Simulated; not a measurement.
# SbAs: substituted relatives, part 2 of 3

What happens to the structure of SbAs under Sb → Sn; As → P, Sb → N? Each swap replaces an element on all its sites; cell and atoms are relaxed again.

DFT PBEsol, scalar-relativistic, plane waves, PAW. Earlier steps stand in the parts before.

**7. Coarse relaxation (PN)**

The input, input.yaml:

```yaml
crystal:
  lattice:
    - [1.6019264318, 0.9248726566, 2.6157071902]
    - [-1.6019264318, 0.9248726566, 2.6157071902]
    - [0.0, -1.8497453132, 2.6157071902]
  atoms:
    - { symbol: "N", position: [0.5, 0.5, 0.5] }
    - { symbol: P, position: [0.0, 0.0, 0.0] }
basis:
  ecutwfc: 420
kpoints:
  mp_grid: { grid: [8, 8, 8] }
hamiltonian:
  xc: pbesol
scf:
  occupations: { method: gaussian, width: 0.1 }
output:
  forces: true
  stress: true
  eigenvalues: true
relax:
  adjacent_minimum: "off"
  f_tol: 0.05
  max_steps: 60
  cell: { stress_tol: 0.5 }
```

Command:

```console
$ dft run input.yaml --threads 1 --pin off --max-ram 2560MiB --backend cpu --events-out ev --progress --plain --runs-dir out
```

Standard output:

```text
Warning: RAYON_NUM_THREADS=1 ignored (pool sized by the plan → 1); use --threads N
Engine: dft, aarch64-unknown-linux-gnu
Pseudopotentials: kind: paw
Pseudopotential: N, paw, valence charge 5, recommended cutoff 420 eV (normal), N.paw
Pseudopotential: P, paw, valence charge 5, recommended cutoff 420 eV (normal), P.paw
Functional definition: PBEsol
  exchange = pbesol_x
  correlation = pbesol_c
Crystal: 2 atoms, lattice volume = 23.252 Å³
Basis set: ecut = 420 eV, 459 PW (Γ), exchange–correlation on 48×48×48 points (8 copies of the dense FFT grid, shifted against one another)
Bands: 9, of which v1, the nominal top of the filled ones, is band 5 counted from 1 (4 counted from 0)
Symmetry: 12 space group operations
Space group: R-3m (ITA 166), of the structure as read, at distance tolerance 2.9e-5 Å
k-points: 65 of 512
Non-local potential: N, projectors of the file, l = 0: 2, l = 1: 2, l = 2: 1
Non-local potential: P, projectors of the file, l = 0: 2, l = 1: 2, l = 2: 2
PAW form: soft (Blöchl's): semilocal exchange-correlation on the pseudo side does not see the compensation charge
PAW frozen core: N, regenerated for the run's functional, and the local potential with it (the file was generated under x = pbe(κ = 0.804, μ = 0.2195149727645171), c = pbe(β = 0.06672455060314922))
PAW frozen core: P, regenerated for the run's functional, and the local potential with it (the file was generated under x = pbe(κ = 0.804, μ = 0.2195149727645171), c = pbe(β = 0.06672455060314922))
PAW one-centre angular grid: N, 110 points (default); XC on 64 Gauss nodes
PAW one-centre angular grid: P, 110 points (default); XC on 64 Gauss nodes
Initial density: superposition of atomic densities (neutral atoms: chi_scale 0, normalization atom), corrected by the library's trained network
Initial wavefunctions: pseudopotential atomic-orbital guess
Functional: x = pbesol(κ = 0.804, μ = 0.12345679012345678), c = pbesol(β = 0.046)
SCF iter   1: F=—  HF=-1116.413564 eV  |F-HF|=—  |Δ(HF+E_count)|=         —  Δρ=7.46e-3  dr2=9.92e-3  ethr=1.77e-3  ⟨swp⟩=6.3  Hψ=4529  notcnv=0
preconditioner: auto → none  [insulator: Δε(μ)=0.649 eV  Ē_g=11.840 eV  σ=0.100 eV  W_gap=1.00  n_scr=0 (ndim 8)  ℏωp=24.4 eV  f_vac=0.000  D(μ)=0.00/eV (n_scr^D=0)  ε∞_Penn≈5.2]
SCF iter   2: F=—  HF=-1116.411028 eV  |F-HF|=—  |Δ(HF+E_count)|=   2.54e-3  Δρ=2.66e-3  dr2=1.32e-3  ethr=9.92e-5  ⟨swp⟩=1.5  Hψ=1191  notcnv=0
SCF iter   3: F=—  HF=-1116.410747 eV  |F-HF|=—  |Δ(HF+E_count)|=   2.82e-4  Δρ=2.96e-4  dr2=1.81e-5  ethr=1.32e-5  ⟨swp⟩=2.2  Hψ=903  notcnv=0
SCF iter   4: F=—  HF=-1116.410745 eV  |F-HF|=—  |Δ(HF+E_count)|=   1.69e-6  Δρ=3.78e-5  dr2=3.14e-7  ethr=1.81e-7  ⟨swp⟩=2.0  Hψ=751  notcnv=0
iter 5 did not close the SCF: its close was put off for the readings that it lacked (scf_convergence_deferred on its scf_iter line)
SCF iter   5: F=-1116.410745 eV  HF=-1116.410745 eV  |F-HF|=8.64e-10  |Δ(HF+E_count)|=   3.89e-8  Δρ=4.18e-6  dr2=1.53e-9  ethr=3.14e-9  ⟨swp⟩=1.9  Hψ=714  notcnv=0
SCF iter   6: F=-1116.410745 eV  HF=-1116.410745 eV  |F-HF|=9.09e-13  |Δ(HF+E_count)|=   1.13e-9  Δρ=3.46e-7  dr2=1.26e-11  ethr=1.53e-11  ⟨swp⟩=3.1  Hψ=2758  notcnv=0
SCF 1 converged in 6 iterations: F = -1116.410745 eV  dr2 = 1.26e-11
relax step   1: F+E_penalty+E_count = -1116.41074481 eV  Δ(F+E_penalty+E_count) = +0.000e0 eV  max|allowed force component| = 3.353e-30 eV/Å  Δτ_max = 0.0000 Å  P = -22.035 GPa  Ω = 23.252 Å³  (6 SCF iters, dr2 threshold 1.00e-7 eV, accepted)
Crystal: 2 atoms, lattice volume = 20.492 Å³
Basis set: ecut = 420 eV, 411 PW (Γ), exchange–correlation on 48×48×48 points (8 copies of the dense FFT grid, shifted against one another)
Initial density: handed on by an earlier stage of this run
Initial wavefunctions: those handed on with the density
iter 1 solved again at ethr=3.85e-4 eV; its pass at ethr=3.10e-3 eV (dr2=3.85e-2 eV) is discarded
SCF iter   1: F=—  HF=-1116.669479 eV  |F-HF|=—  |Δ(HF+E_count)|=         —  Δρ=1.35e-2  dr2=3.88e-2  ethr=3.85e-4  ⟨swp⟩=1.0  Hψ=5326  notcnv=0
preconditioner: auto → none  [insulator: Δε(μ)=0.618 eV  Ē_g=12.891 eV  σ=0.100 eV  W_gap=1.00  n_scr=0 (ndim 8)  ℏωp=25.9 eV  f_vac=0.000  D(μ)=0.00/eV (n_scr^D=0)  ε∞_Penn≈5.0]
SCF iter   2: F=—  HF=-1116.661632 eV  |F-HF|=—  |Δ(HF+E_count)|=   7.85e-3  Δρ=5.33e-3  dr2=6.73e-3  ethr=3.85e-4  ⟨swp⟩=1.5  Hψ=628  notcnv=0
SCF iter   3: F=—  HF=-1116.660209 eV  |F-HF|=—  |Δ(HF+E_count)|=   1.42e-3  Δρ=6.33e-4  dr2=8.69e-5  ethr=6.73e-5  ⟨swp⟩=1.8  Hψ=757  notcnv=0
SCF iter   4: F=—  HF=-1116.660194 eV  |F-HF|=—  |Δ(HF+E_count)|=   1.51e-5  Δρ=5.01e-5  dr2=2.74e-7  ethr=8.69e-7  ⟨swp⟩=1.9  Hψ=781  notcnv=0
iter 5 did not close the SCF: its close was put off for the readings that it lacked (scf_convergence_deferred on its scf_iter line)
SCF iter   5: F=-1116.660194 eV  HF=-1116.660194 eV  |F-HF|=3.33e-9  |Δ(HF+E_count)|=   1.56e-7  Δρ=5.93e-6  dr2=6.79e-9  ethr=2.74e-9  ⟨swp⟩=2.3  Hψ=848  notcnv=0
SCF iter   6: F=-1116.660194 eV  HF=-1116.660194 eV  |F-HF|=3.18e-12  |Δ(HF+E_count)|=  6.32e-11  Δρ=1.41e-7  dr2=3.82e-12  ethr=6.79e-11  ⟨swp⟩=2.5  Hψ=2224  notcnv=0
SCF 2 converged in 6 iterations: F = -1116.660194 eV  dr2 = 3.82e-12
relax step   2: F+E_penalty+E_count = -1116.66019443 eV  Δ(F+E_penalty+E_count) = -2.494e-1 eV  max|allowed force component| = 1.499e-29 eV/Å  Δτ_max = 0.0000 Å  P = -4.001 GPa  Ω = 20.492 Å³  energy of the carried Pulay correction = +7.537e-3 eV  (6 SCF iters, dr2 threshold 2.00e-7 eV, accepted)
Crystal: 2 atoms, lattice volume = 19.967 Å³
Basis set: ecut = 420 eV, 387 PW (Γ), exchange–correlation on 48×48×48 points (8 copies of the dense FFT grid, shifted against one another)
iter 1 solved again at ethr=1.79e-5 eV; its pass at ethr=3.10e-3 eV (dr2=1.79e-3 eV) is discarded
SCF iter   1: F=—  HF=-1116.667160 eV  |F-HF|=—  |Δ(HF+E_count)|=         —  Δρ=2.97e-3  dr2=1.77e-3  ethr=1.79e-5  ⟨swp⟩=1.3  Hψ=4765  notcnv=0
preconditioner: auto → none  [insulator: Δε(μ)=0.521 eV  Ē_g=13.103 eV  σ=0.100 eV  W_gap=1.00  n_scr=0 (ndim 8)  ℏωp=26.3 eV  f_vac=0.000  D(μ)=0.00/eV (n_scr^D=0)  ε∞_Penn≈5.0]
SCF iter   2: F=—  HF=-1116.666796 eV  |F-HF|=—  |Δ(HF+E_count)|=   3.64e-4  Δρ=1.17e-3  dr2=3.04e-4  ethr=1.77e-5  ⟨swp⟩=1.1  Hψ=593  notcnv=0
SCF iter   3: F=—  HF=-1116.666731 eV  |F-HF|=—  |Δ(HF+E_count)|=   6.49e-5  Δρ=1.34e-4  dr2=3.61e-6  ethr=3.04e-6  ⟨swp⟩=2.0  Hψ=792  notcnv=0
SCF iter   4: F=—  HF=-1116.666733 eV  |F-HF|=—  |Δ(HF+E_count)|=   1.72e-6  Δρ=1.10e-5  dr2=1.33e-8  ethr=3.61e-8  ⟨swp⟩=1.7  Hψ=750  notcnv=0
iter 5 did not close the SCF: its close was put off for the readings that it lacked (scf_convergence_deferred on its scf_iter line)
SCF iter   5: F=-1116.666733 eV  HF=-1116.666733 eV  |F-HF|=1.53e-10  |Δ(HF+E_count)|=   5.12e-9  Δρ=1.28e-6  dr2=2.97e-10  ethr=1.33e-10  ⟨swp⟩=2.5  Hψ=891  notcnv=0
SCF iter   6: F=-1116.666733 eV  HF=-1116.666733 eV  |F-HF|=0.00e0  |Δ(HF+E_count)|=  1.32e-11  Δρ=5.51e-8  dr2=5.11e-13  ethr=2.97e-12  ⟨swp⟩=1.0  Hψ=1681  notcnv=0
SCF 3 converged in 6 iterations: F = -1116.666733 eV  dr2 = 5.11e-13
relax step   3: F+E_penalty+E_count = -1116.66673283 eV  Δ(F+E_penalty+E_count) = -6.538e-3 eV  max|allowed force component| = 1.262e-29 eV/Å  Δτ_max = 0.0000 Å  P = +1.064 GPa  Ω = 19.967 Å³  energy of the carried Pulay correction = +9.081e-3 eV  (6 SCF iters, dr2 threshold 2.00e-7 eV, accepted)
Crystal: 2 atoms, lattice volume = 20.075 Å³
iter 1 solved again at ethr=8.45e-7 eV; its pass at ethr=3.10e-3 eV (dr2=8.45e-5 eV) is discarded
SCF iter   1: F=—  HF=-1116.666777 eV  |F-HF|=—  |Δ(HF+E_count)|=         —  Δρ=6.26e-4  dr2=7.91e-5  ethr=8.45e-7  ⟨swp⟩=1.5  Hψ=4556  notcnv=0
preconditioner: auto → none  [insulator: Δε(μ)=0.510 eV  Ē_g=13.051 eV  σ=0.100 eV  W_gap=1.00  n_scr=0 (ndim 8)  ℏωp=26.2 eV  f_vac=0.000  D(μ)=0.00/eV (n_scr^D=0)  ε∞_Penn≈5.0]
SCF iter   2: F=—  HF=-1116.666761 eV  |F-HF|=—  |Δ(HF+E_count)|=   1.61e-5  Δρ=2.48e-4  dr2=1.37e-5  ethr=7.91e-7  ⟨swp⟩=1.1  Hψ=593  notcnv=0
iter 3 did not close the SCF: its close was put off for the readings that it lacked (scf_convergence_deferred on its scf_iter line)
SCF iter   3: F=-1116.666758 eV  HF=-1116.666758 eV  |F-HF|=9.36e-8  |Δ(HF+E_count)|=   2.89e-6  Δρ=2.80e-5  dr2=1.58e-7  ethr=1.37e-7  ⟨swp⟩=2.0  Hψ=796  notcnv=0
iter 4 did not close the SCF: its close was put off for the readings that it lacked (scf_convergence_deferred on its scf_iter line)
SCF iter   4: F=-1116.666758 eV  HF=-1116.666758 eV  |F-HF|=1.56e-10  |Δ(HF+E_count)|=   2.84e-8  Δρ=2.24e-6  dr2=5.51e-10  ethr=1.58e-9  ⟨swp⟩=1.7  Hψ=747  notcnv=0
iter 5 did not close the SCF: its close was put off for the readings that it lacked (scf_convergence_deferred on its scf_iter line)
SCF iter   5: F=-1116.666758 eV  HF=-1116.666758 eV  |F-HF|=6.37e-12  |Δ(HF+E_count)|=  1.09e-10  Δρ=2.67e-7  dr2=1.31e-11  ethr=5.51e-12  ⟨swp⟩=2.3  Hψ=856  notcnv=0
SCF iter   6: F=-1116.666758 eV  HF=-1116.666758 eV  |F-HF|=4.55e-13  |Δ(HF+E_count)|=  2.27e-13  Δρ=1.03e-8  dr2=1.92e-14  ethr=1.00e-12  ⟨swp⟩=1.0  Hψ=1430  notcnv=0
SCF 4 converged in 6 iterations: F = -1116.666758 eV  dr2 = 1.92e-14
relax step   4: F+E_penalty+E_count = -1116.66675836 eV  Δ(F+E_penalty+E_count) = -2.553e-5 eV  max|allowed force component| = 1.157e-29 eV/Å  Δτ_max = 0.0000 Å  P = -0.033 GPa  Ω = 20.075 Å³  energy of the carried Pulay correction = +8.760e-3 eV  (6 SCF iters, dr2 threshold 2.00e-7 eV, accepted)
Initial wavefunctions: pseudopotential atomic-orbital guess (no wavefunctions were taken with the density)
iter 1 solved again at ethr=1.01e-7 eV; its pass at ethr=3.10e-3 eV (dr2=1.01e-5 eV) is discarded
SCF iter   1: F=—  HF=-1116.662507 eV  |F-HF|=—  |Δ(HF+E_count)|=         —  Δρ=5.11e-4  dr2=7.86e-6  ethr=1.01e-7  ⟨swp⟩=3.1  Hψ=6116  notcnv=0
preconditioner: auto → none  [insulator: Δε(μ)=0.514 eV  Ē_g=13.052 eV  σ=0.100 eV  W_gap=1.00  n_scr=0 (ndim 8)  ℏωp=26.2 eV  f_vac=0.000  D(μ)=0.00/eV (n_scr^D=0)  ε∞_Penn≈5.0]
SCF iter   2: F=—  HF=-1116.662514 eV  |F-HF|=—  |Δ(HF+E_count)|=   7.47e-6  Δρ=2.43e-4  dr2=1.42e-6  ethr=7.86e-8  ⟨swp⟩=2.0  Hψ=889  notcnv=0
SCF iter   3: F=—  HF=-1116.662517 eV  |F-HF|=—  |Δ(HF+E_count)|=   2.77e-6  Δρ=1.87e-5  dr2=9.95e-9  ethr=1.42e-8  ⟨swp⟩=2.3  Hψ=894  notcnv=0
iter 4 did not close the SCF: its close was put off for the readings that it lacked (scf_convergence_deferred on its scf_iter line)
SCF iter   4: F=-1116.662517 eV  HF=-1116.662517 eV  |F-HF|=1.36e-11  |Δ(HF+E_count)|=   2.52e-8  Δρ=9.28e-7  dr2=6.92e-11  ethr=9.95e-11  ⟨swp⟩=2.3  Hψ=910  notcnv=0
iter 5 did not close the SCF: its close was put off for the readings that it lacked (scf_convergence_deferred on its scf_iter line)
SCF iter   5: F=-1116.662517 eV  HF=-1116.662517 eV  |F-HF|=1.82e-12  |Δ(HF+E_count)|=  1.18e-11  Δρ=9.44e-8  dr2=1.94e-12  ethr=1.00e-12  ⟨swp⟩=1.0  Hψ=585  notcnv=0
SCF iter   6: F=-1116.662517 eV  HF=-1116.662517 eV  |F-HF|=0.00e0  |Δ(HF+E_count)|=  4.55e-13  Δρ=5.12e-9  dr2=2.63e-15  ethr=1.00e-12  ⟨swp⟩=1.1  Hψ=1506  notcnv=0
SCF 5 converged in 6 iterations: F = -1116.662517 eV  dr2 = 2.63e-15
relax step   5: F+E_penalty+E_count = -1116.66251689 eV  Δ(F+E_penalty+E_count) = +4.241e-3 eV  max|allowed force component| = 2.104e-29 eV/Å  Δτ_max = 0.0000 Å  P = -0.448 GPa  Ω = 20.075 Å³  stress off target by 4.48e-1 GPa  SCF on the basis re-selected at this cell (its energy is not comparable with the rows above)  (6 SCF iters)
basis re-selected at this cell: Δ(F+E_penalty+E_count) = +4.241e-3 eV, ΔP = -0.415 GPa vs the last step (what re-selecting the basis moved, of the pressure what is left beyond the Pulay correction that the steps carried, after the strain that the cell walked since its last selection, with what the two solves' SCF thresholds leave and, on support functions, any second-order correction that the steps lacked; it is no measure of the basis error at this ecutwfc). This SCF's stress stands 4.48e-1 GPa from its target on what of the cell is left free (relax.cell.stress_tol is 5.00e-1 GPa) and its largest allowed force component is 2.10e-29 eV/Å (relax.f_tol is 5.00e-2 eV/Å): within both
SCF converged after 6 iterations
Free energy (F): -1116.662517 eV
Harris-Foulkes:  -1116.662517 eV  (|F-HF|=0.00e0)
Internal energy: -1116.662511 eV  (E = F + TS)
E sigma→0 (E₀):  -1116.662514 eV
Entropy (-TS):   -0.000006 eV (-0.003 meV/atom)
Fermi energy:    12.906631 eV
--- Per-component energies (eV) ---
  E_band       = 40.381050
  E_kinetic    = 196.458147
  E_local      = -174.529280  (includes V_loc(G=0)·N_el)
  E_nonlocal   = 80.296428
  E_hartree    = 49.882505
  E_xc         = -120.047728
  E_vxc        = -136.191833  (∫ρ·V_xc dr)
  E_paw        = -675.294074  (= ΣΔE_a)
  E_vpaw       = -25.417507  (= ΣTr[D̂ρ^β])
  E_aug_tail   = 0.000086  (compensation charges beyond the density's cutoff)
  E_ewald      = -473.502789
  E_core_change = 0.074195  (= ΣΔE_core)
  E_smearing   = -0.000006  (= −TS)
  E_closure    = -0.000000  (closes the sum)
  Σ components = -1116.662517   (vs F -1116.662517, Δ=0.00e0)
--- Forces (eV/Å), atoms counted from 1 ---
  atom   1  N      0.00000000     0.00000000    -0.00000000
  atom   2  P     -0.00000000     0.00000000     0.00000000
  max |Σ_I F_I| component: 4.21e-29 eV/Å
--- Stress (GPa, compression-positive) ---
       -0.448064       0.000000      -0.000000
        0.000000      -0.448064       0.000000
       -0.000000       0.000000      -0.447692
  P = ⅓ Tr σ = -0.4479 GPa (-4.479 kbar)
--- Band table (eV; the first three rows and the last of 65) ---
  k-point 0: bands = ["-7.7151", "8.0148", "8.8305", "8.8305", "8.8305", "17.7910", "17.7911", "17.7911", "20.0937"]
  k-point 1: bands = ["-7.4114", "5.8846", "8.7880", "8.7881", "10.3559", "16.7111", "16.7111", "16.8478", "20.1707"]
  k-point 2: bands = ["-6.5229", "3.1106", "8.7280", "8.7280", "11.4308", "14.9689", "14.9689", "15.4843", "20.5966"]
  k-point 64: bands = ["-4.1400", "-1.0159", "8.7597", "8.7597", "11.9617", "13.1604", "13.1604", "14.1862", "22.2452"]
--- Relaxed structure (4 steps of the walk, 4 accepted, 1 SCFs on fresh bases) ---
  F+E_penalty+E_count = -1116.66251689 eV   max|allowed force component| = 2.104e-29 eV/Å   (the final SCF, on the basis selected at the relaxed cell)
  cell:  # Å, volume = 20.0749 Å³
    - [1.5253146094705923, 0.8806408003767154, 2.490823370090629]
    - [-1.5253146094705923, 0.8806408003767154, 2.490823370090629]
    - [-3.8094810500929876e-34, -1.7612816007534307, 2.490823370090629]
  atoms:
    - { symbol: N, position: [0.49999999999999994, 0.49999999999999994, 0.49999999999999994] }
    - { symbol: P, position: [-2.0163083699824075e-35, 1.9911899613993527e-35, -1.3380045333242406e-37] }
```

Wall time 6.3 s (1 thread of Arm Neoverse V1, shared host); peak memory 0.28 GiB.

The steps of the relaxation:

| step | energy from step 1 (eV/cell) | largest force component (eV/Å) | pressure (GPa) | volume (Å³) |
| --- | --- | --- | --- | --- |
| 1 | 0.0000 | 0.0000 | -22.03 | 23.25 |
| 2 | -0.2494 | 0.0000 | -4.00 | 20.49 |
| 3 | -0.2560 | 0.0000 | 1.06 | 19.97 |
| 4 | -0.2560 | 0.0000 | -0.03 | 20.07 |
| 5 | -0.2518 | 0.0000 | -0.45 | 20.07 |

Step 1 is the start. Step 5 repeats the geometry before it on a plane-wave basis chosen anew for that cell, so its energy need not be comparable with the rows above.

Lengths and angles in the start's conventional setting:

|  | before | after | change |
| --- | --- | --- | --- |
| a (Å) | 4.531 | 4.314 | -4.8 % |
| b (Å) | 4.531 | 4.314 | -4.8 % |
| c (Å) | 4.531 | 4.314 | -4.8 % |
| volume (Å³/atom) | 11.63 | 10.04 | -13.7 % |
| shortest distance (Å) | 2.265 | 2.157 | -4.8 % |
| space group (0.01 Å) | Fm-3m | Fm-3m | same |

(Part 2 of 3 ends here.)
